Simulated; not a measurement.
# TaN: response to strain, part 2 of 2

TaN is deformed so: equal xy, yz and zx engineering shear strains of +1 %. What stress and forces result, by LAPW, PAW and all-electron datasets made for the crystal?

DFT PBE; a database cell (COD). «Crystal datasets» are all-electron PAW datasets made for this crystal. The steps go on from the part before.

## 5. All-electron PAW on datasets made for the crystal

Input file input.yaml:

```yaml
crystal:
  lattice:
    - [5.1849992558, 0.0259249963, 0.0259249963]
    - [-2.5700479225, 4.477378576, 0.0094892072]
    - [0.01454, 0.01454, 2.908]
  atoms:
    - { symbol: Ta, position: [0.0, 0.0, 0.0] }
    - { symbol: Ta, position: [0.3333333333, 0.6666666667, 0.5] }
    - { symbol: Ta, position: [0.6666666667, 0.3333333333, 0.5] }
    - { symbol: "N", position: [0.5, 0.0, 0.0] }
    - { symbol: "N", position: [0.5, 0.5, 0.0] }
    - { symbol: "N", position: [0.0, 0.5, 0.0] }
kpoints:
  mp_grid: { grid: [5, 5, 8] }
scf:
  occupations: { method: fermi_dirac, width: 0.03 }
hamiltonian:
  xc: pbe
  pseudopotentials: { kind: all_electron, datasets: crystal }
output:
  forces: true
  stress: true
  eigenvalues: true
  efg: { contact_densities: true }
```

Launch:

```bash
dft run input.yaml --threads 2 --pin off --max-ram 6144MiB --backend cpu --events-out ev --progress --plain --runs-dir out
```

What it wrote:

```text
hamiltonian.pseudopotentials.datasets: crystal makes datasets for this crystal and solves the spheres of its atoms anew in each pass: cutoff 500.0 eV, the density's 2000.0 eV; for an error of 0.50 meV an atom under PBE, 3.0 meV for the cell; an energy difference from a run of another recipe may be off by several times the error for the cell, under r2SCAN by more, where some 0.1 meV an atom stays at smaller errors; N in spheres of 0.847 Å, 5 of its electrons in bands; Ta in spheres of 1.222 Å, 27 of its electrons in bands
band count auto-derived: 64 (N_el = 96.0; filled up to band 48; 58 by the electrons, moments and atoms)
Ta: output.efg is read without spin–orbit coupling, which moves field gradients at and beside such atoms by some per cent and up to a factor of two; PAW files take it under magnetization.noncollinear and magnetization.spin_orbit
Engine: dft
Pseudopotentials: kind: all_electron
Pseudopotential: Ta, paw, valence charge 27, recommended cutoff 500 eV (normal), Koelling and Harmon's equation, gaussian nucleus
Pseudopotential: N, paw, valence charge 5, recommended cutoff 500 eV (normal), Koelling and Harmon's equation, gaussian nucleus
Functional definition: PBE
  parameter kappa = 0.804
  parameter beta = 0.06672455060314922
  exchange = pbe_x(kappa = kappa, mu = beta*pi^2/3)
  correlation = pbe_c(beta = beta)
Crystal: 6 atoms, lattice volume = 67.700 Å³
Basis set: ecut = 500 eV, 1743 PW (Γ), exchange–correlation on 80×80×48 points (8 copies of the dense FFT grid, shifted against one another)
Bands: 64, of which v1, the nominal top of the filled ones, is band 48 counted from 1 (47 counted from 0)
Symmetry: 2 space group operations
Space group: P-1 (ITA 2), of the structure as read, at distance tolerance 4.1e-5 Å
k-points: 101 of 200
Non-local potential: Ta, projectors of the file, l = 0: 2, l = 1: 2, l = 2: 1, l = 3: 2
Non-local potential: N, projectors of the file, l = 0: 1, l = 1: 1
PAW form: soft (Blöchl's): semilocal exchange-correlation on the pseudo side does not see the compensation charge
PAW one-centre angular grid: Ta, 590 points (default); XC on its mesh's 1785 points in the sphere
PAW one-centre angular grid: N, 110 points (default); XC on its mesh's 1901 points in the sphere
Initial density: superposition of atomic densities (neutral atoms: chi_scale 0, normalization atom)
Initial wavefunctions: pseudopotential atomic-orbital guess
Functional: x = pbe(κ = 0.804, μ = 0.2195149727645171), c = pbe(β = 0.06672455060314922)
iter 1 solved again at ethr=4.27e-2 eV; its pass at ethr=1.00e-1 eV (dr2=4.10e1 eV) is discarded
SCF iter   1: F=—  HF=-1278192.273406 eV  |F-HF|=—  |Δ(HF+E_count)|=         —  Δρ=2.21e-1  dr2=4.01e1  ethr=4.27e-2  ⟨swp⟩=2.0  Hψ=30562  notcnv=0
preconditioner: auto → Kerker (q_TF=auto, 2.892 Å⁻¹)  [metal: Δε(μ)=0.049 eV  Ē_g=23.262 eV  σ=0.030 eV  W_gap=0.36  n_scr=32 (ndim 8)  ℏωp=42.8 eV  f_vac=0.000  D(μ)=1.19/eV (n_scr^D=6)]
SCF iter   2: F=—  HF=-1278183.442723 eV  |F-HF|=—  |Δ(HF+E_count)|=    8.83e0  Δρ=7.66e-2  dr2=5.27e0  ethr=4.17e-2  ⟨swp⟩=3.0  Hψ=13838  notcnv=0  defer=2
preconditioner: auto → Resta (q_TF=auto, 2.892 Å⁻¹)  ε∞=4.3  [insulator: Δε(μ)=0.114 eV  Ē_g=23.688 eV  σ=0.030 eV  W_gap=0.53  n_scr=32 (ndim 8)  ℏωp=42.8 eV  f_vac=0.000  D(μ)=0.53/eV (n_scr^D=0)  ε∞_Penn≈4.3]
iter 3 solved again at ethr=4.71e-4 eV; its pass at ethr=5.48e-3 eV (dr2=4.52e-1 eV) is discarded
SCF iter   3: F=—  HF=-1278181.943758 eV  |F-HF|=—  |Δ(HF+E_count)|=    1.50e0  Δρ=3.70e-2  dr2=4.54e-1  ethr=4.71e-4  ⟨swp⟩=2.0  Hψ=27557  notcnv=0  defer=1
SCF iter   4: F=—  HF=-1278181.938703 eV  |F-HF|=—  |Δ(HF+E_count)|=   5.06e-3  Δρ=1.56e-2  dr2=7.03e-2  ethr=4.71e-4  ⟨swp⟩=3.0  Hψ=15709  notcnv=0  defer=1
SCF iter   5: F=—  HF=-1278181.944582 eV  |F-HF|=—  |Δ(HF+E_count)|=   5.88e-3  Δρ=3.21e-3  dr2=5.65e-3  ethr=7.33e-5  ⟨swp⟩=3.0  Hψ=15856  notcnv=0  defer=1
SCF iter   6: F=—  HF=-1278181.944483 eV  |F-HF|=—  |Δ(HF+E_count)|=   9.95e-5  Δρ=9.90e-4  dr2=3.62e-4  ethr=5.89e-6  ⟨swp⟩=3.0  Hψ=14716  notcnv=0  defer=2
SCF iter   7: F=—  HF=-1278181.944399 eV  |F-HF|=—  |Δ(HF+E_count)|=   8.38e-5  Δρ=4.39e-4  dr2=2.63e-4  ethr=3.77e-7  ⟨swp⟩=3.0  Hψ=15386  notcnv=0
SCF iter   8: F=—  HF=-1278181.944320 eV  |F-HF|=—  |Δ(HF+E_count)|=   7.92e-5  Δρ=1.43e-4  dr2=8.77e-6  ethr=2.74e-7  ⟨swp⟩=3.0  Hψ=12340  notcnv=0
SCF iter   9: F=—  HF=-1278181.944278 eV  |F-HF|=—  |Δ(HF+E_count)|=   4.18e-5  Δρ=6.34e-5  dr2=2.30e-6  ethr=9.13e-9  ⟨swp⟩=2.3  Hψ=13290  notcnv=0
SCF iter  10: F=—  HF=-1278181.944279 eV  |F-HF|=—  |Δ(HF+E_count)|=   4.24e-7  Δρ=1.37e-5  dr2=7.79e-8  ethr=2.40e-9  ⟨swp⟩=3.0  Hψ=11641  notcnv=0
SCF iter  11: F=-1278181.944279 eV  HF=-1278181.944279 eV  |F-HF|=4.19e-9  |Δ(HF+E_count)|=   2.03e-8  Δρ=4.18e-6  dr2=9.81e-9  ethr=8.11e-11  ⟨swp⟩=3.0  Hψ=12858  notcnv=0
SCF 1 converged in 11 iterations: F = -1278181.944279 eV  dr2 = 9.81e-9
  Residual-converged pass: ⟨swp⟩=2.0  Hψ=8756  notcnv=0  max |occ|·‖R‖ = 6.7e-6 eV (tolerance 6.7e-6 eV)  dr2=9.85e-9  dr2_onsite=9.95e-9  max |Δocc| = 8.6e-11
SCF converged after 11 iterations
Free energy (F): -1278181.944279 eV
Harris-Foulkes:  -1278181.944279 eV  (|F-HF|=4.19e-9)
Internal energy: -1278181.941387 eV  (E = F + TS)
E sigma→0 (E₀):  -1278181.942833 eV
Entropy (-TS):   -0.002892 eV (-0.482 meV/atom)
Past the cutoff: the bands carry plane waves up to 1.75 times it, of which those up to 1.5 times it add -0.000387 eV an atom, each by itself; the spheres take 0.000210 eV an atom off the energy for waves past 1.75 times it
By the cutoff:   a pressure is off by up to 0.008 GPa (1.2 times the spheres' own share and the shells' term, over an atom's volume, and 0.004 GPa: a bound that held against runs at twice the plane waves)
Past the cutoffs: a stress includes 0.0019 GPa for waves and charges beyond them, in addition to the slope of what the spheres take
In the spheres:  the bands' charges fall short by 6.6e-7 e at most (sound up to 1e-3)
Fermi energy:    24.663183 eV
--- Per-component energies (eV) ---
  The terms above E_closure are by the made datasets' own strengths, without shells solved beside the bands.
--- Forces (eV/Å), atoms counted from 1 ---
  atom   1  Ta     0.00000000     0.00000000     0.00000000
  atom   2  Ta    -0.13359293    -0.00031865     0.00597932
  atom   3  Ta     0.13359293     0.00031865    -0.00597932
  atom   4  N      0.00000000     0.00000000     0.00000000
  atom   5  N      0.00000000     0.00000000     0.00000000
  atom   6  N      0.00000000     0.00000000     0.00000000
  max |Σ_I F_I| component: 0.00e0 eV/Å
--- Stress (GPa, compression-positive) ---
       10.144984      -1.242120      -2.072445
       -1.242120      10.249409      -2.074266
       -2.072445      -2.074266      11.086082
  P = ⅓ Tr σ = 10.4935 GPa (104.935 kbar)
--- PAW observables at the nuclei: V_zz in 10²¹ V/m², potentials from the cell's mean, atoms counted from 1 ---
  atom   1  Ta V_zz =   -46.281388   η = 0.0463   by run symmetry: allowed
            electrostatic potential = -14499.413179 V   contact ρ = 8150558.006012 e/Å³
  atom   2  Ta V_zz =   -35.818241   η = 0.0510   by run symmetry: allowed
            electrostatic potential = -14499.386266 V   contact ρ = 8150610.211157 e/Å³
  atom   3  Ta V_zz =   -35.818241   η = 0.0510   by run symmetry: allowed
            electrostatic potential = -14499.386266 V   contact ρ = 8150610.211157 e/Å³
  atom   4  N  V_zz =    +3.008946   η = 0.7631   by run symmetry: allowed
            electrostatic potential = -529.008617 V   contact ρ = 1414.914847 e/Å³
  atom   5  N  V_zz =    +3.037445   η = 0.7646   by run symmetry: allowed
            electrostatic potential = -529.018419 V   contact ρ = 1414.947982 e/Å³
  atom   6  N  V_zz =    +2.974366   η = 0.7611   by run symmetry: allowed
            electrostatic potential = -528.999077 V   contact ρ = 1414.887452 e/Å³
--- Band table (eV; the first three rows and the last of 101) ---
  k-point 0: bands = ["-44.5872", "-44.5390", "-44.1901", "-11.5148", "-11.5063", "-11.1137", "-11.1082", "-10.9019", "-10.7634", "-10.7628", "-10.7529", "-10.0028", "3.6291", "3.6596", "3.6716", "3.6722", "3.6881", "3.6883", "3.6940", "3.6944", "3.7001", "3.7017", "3.7065", "3.7079", "3.7480", "3.7687", "3.8510", "3.8514", "3.9552", "3.9556", "3.9906", "3.9927", "4.0426", "6.2068", "9.4494", "9.4799", "14.3749", "17.4095", "17.4937", "18.4263", "18.4739", "19.0647", "21.4570", "21.6024", "21.6568", "22.1352", "22.5792", "23.3472", "23.4919", "25.4669", "25.4809", "25.9156", "26.8261", "26.8541", "27.7724", "27.9082", "27.9506", "28.3122"]
  k-point 1: bands = ["-44.5803", "-44.5322", "-44.1846", "-11.4916", "-11.4832", "-11.0907", "-11.0841", "-11.0476", "-10.8939", "-10.7598", "-10.7503", "-10.1016", "3.6337", "3.6600", "3.6686", "3.6687", "3.6926", "3.6938", "3.6940", "3.6955", "3.7030", "3.7045", "3.7072", "3.7090", "3.7404", "3.7607", "3.8510", "3.8516", "3.9542", "3.9546", "3.9943", "3.9964", "4.0353", "6.5523", "9.2903", "9.3167", "14.9427", "17.4173", "17.4969", "18.3167", "18.3631", "18.8935", "20.8422", "20.8926", "21.4580", "22.2089", "23.2423", "23.6942", "23.8236", "25.3611", "25.3629", "26.0863", "27.1008", "27.1148", "27.7150", "27.7321", "27.9469", "29.0448"]
  k-point 2: bands = ["-44.5635", "-44.5159", "-44.1713", "-11.4350", "-11.4269", "-11.3869", "-11.1983", "-11.0297", "-11.0224", "-10.7556", "-10.7473", "-10.3343", "3.6418", "3.6565", "3.6595", "3.6637", "3.6933", "3.6950", "3.6971", "3.6993", "3.7094", "3.7104", "3.7212", "3.7237", "3.7239", "3.7433", "3.8511", "3.8520", "3.9518", "3.9522", "4.0034", "4.0056", "4.0187", "7.4439", "8.9098", "8.9272", "16.4287", "17.2306", "17.2952", "17.7480", "18.1711", "18.2127", "20.0870", "20.1394", "22.3991", "22.6271", "23.8810", "23.9001", "24.4495", "24.5506", "24.9564", "26.5500", "27.6779", "27.6980", "28.1170", "28.1707", "28.3967", "30.3911"]
  k-point 100: bands = ["-44.5690", "-44.5432", "-44.1849", "-11.5313", "-11.4235", "-11.1301", "-11.0199", "-11.0047", "-10.9292", "-10.7982", "-10.7714", "-10.1018", "3.6501", "3.6643", "3.6698", "3.6743", "3.6831", "3.6860", "3.6909", "3.6952", "3.6962", "3.7036", "3.7064", "3.7109", "3.7468", "3.7570", "3.8496", "3.8518", "3.9544", "3.9548", "3.9939", "3.9961", "4.0352", "7.1566", "8.5039", "9.3378", "16.0760", "16.3462", "17.7797", "18.2620", "18.8392", "18.9099", "19.1391", "19.9425", "20.8859", "21.8896", "23.8219", "24.2787", "25.6126", "25.6408", "26.0467", "26.7759", "27.2260", "27.3995", "27.7064", "28.4314", "28.5060", "28.5864"]
```

Run time: 82 s. Hardware: 2 threads of Intel Xeon Platinum 8375C at 2.90GHz (Ice Lake), shared host; peak memory 2.1 GiB.

In short: pressure 10.49 GPa; no gap; largest force 0.134 eV/Å; Vzz Ta1 -46.3 (η = 0.05), Ta2 -35.8 (η = 0.05), N4 3.01 (η = 0.76), N5 3.04 (η = 0.76) (10²¹ V/m²).

## 6. Side by side

Stress (GPa, compression positive):

| method | xx | yy | zz | yz | xz | xy |
| --- | --- | --- | --- | --- | --- | --- |
| LAPW | 10.15 | 10.25 | 11.09 | -2.07 | -2.07 | -1.24 |
| PAW | 10.08 | 10.18 | 11.10 | -2.09 | -2.09 | -1.24 |
| crystal datasets | 10.14 | 10.25 | 11.09 | -2.07 | -2.07 | -1.24 |

Forces (eV/Å):

| atom | LAPW x | LAPW y | LAPW z | PAW x | PAW y | PAW z | crystal datasets x | crystal datasets y | crystal datasets z |
| --- | --- | --- | --- | --- | --- | --- | --- | --- | --- |
| Ta1 | 0.000 | 0.000 | 0.000 | 0.000 | 0.000 | 0.000 | 0.000 | 0.000 | 0.000 |
| Ta2 | -0.134 | 0.000 | 0.006 | -0.134 | 0.000 | 0.006 | -0.134 | 0.000 | 0.006 |
| Ta3 | 0.134 | 0.000 | -0.006 | 0.134 | 0.000 | -0.006 | 0.134 | 0.000 | -0.006 |
| N4 | 0.000 | 0.000 | 0.000 | 0.000 | 0.000 | 0.000 | 0.000 | 0.000 | 0.000 |
| N5 | 0.000 | 0.000 | 0.000 | 0.000 | 0.000 | 0.000 | 0.000 | 0.000 | 0.000 |
| N6 | 0.000 | 0.000 | 0.000 | 0.000 | 0.000 | 0.000 | 0.000 | 0.000 | 0.000 |

| method | pressure (GPa) | largest force (eV/Å) | Vzz Ta1 (10²¹ V/m²) | Vzz Ta2 (10²¹ V/m²) | Vzz N4 (10²¹ V/m²) | SCF cycles, all passes |
| --- | --- | --- | --- | --- | --- | --- |
| LAPW | 10.50 | 0.134 | – | – | – | 11 |
| PAW | 10.45 | 0.134 | -46.39 | -38.49 | 2.97 | 7 |
| crystal datasets | 10.49 | 0.134 | -46.28 | -35.82 | 3.01 | 11 |

## 7. What came out

This closing draws on all 2 parts.

| quantity | value |
| --- | --- |
| pressure | LAPW 10.50, PAW 10.45, crystal datasets 10.49 GPa |
| largest shear or deviatoric stress (LAPW) | 2.07 GPa |

What this shows: The largest part of the stress beyond the pressure is 2.07 GPa in size; the atoms are carried along and not relaxed. No run of the undeformed cell stands beside it, so the pressure holds what the given cell had before the change. PAW: stress within 0.07 GPa of LAPW, forces within 1 meV/Å. Crystal datasets: stress within 0.01 GPa of LAPW, forces within 1 meV/Å. Spin-orbit coupling is left out, though the cell holds Ta; in elements this heavy it can shift bands and gaps by tenths of an eV.
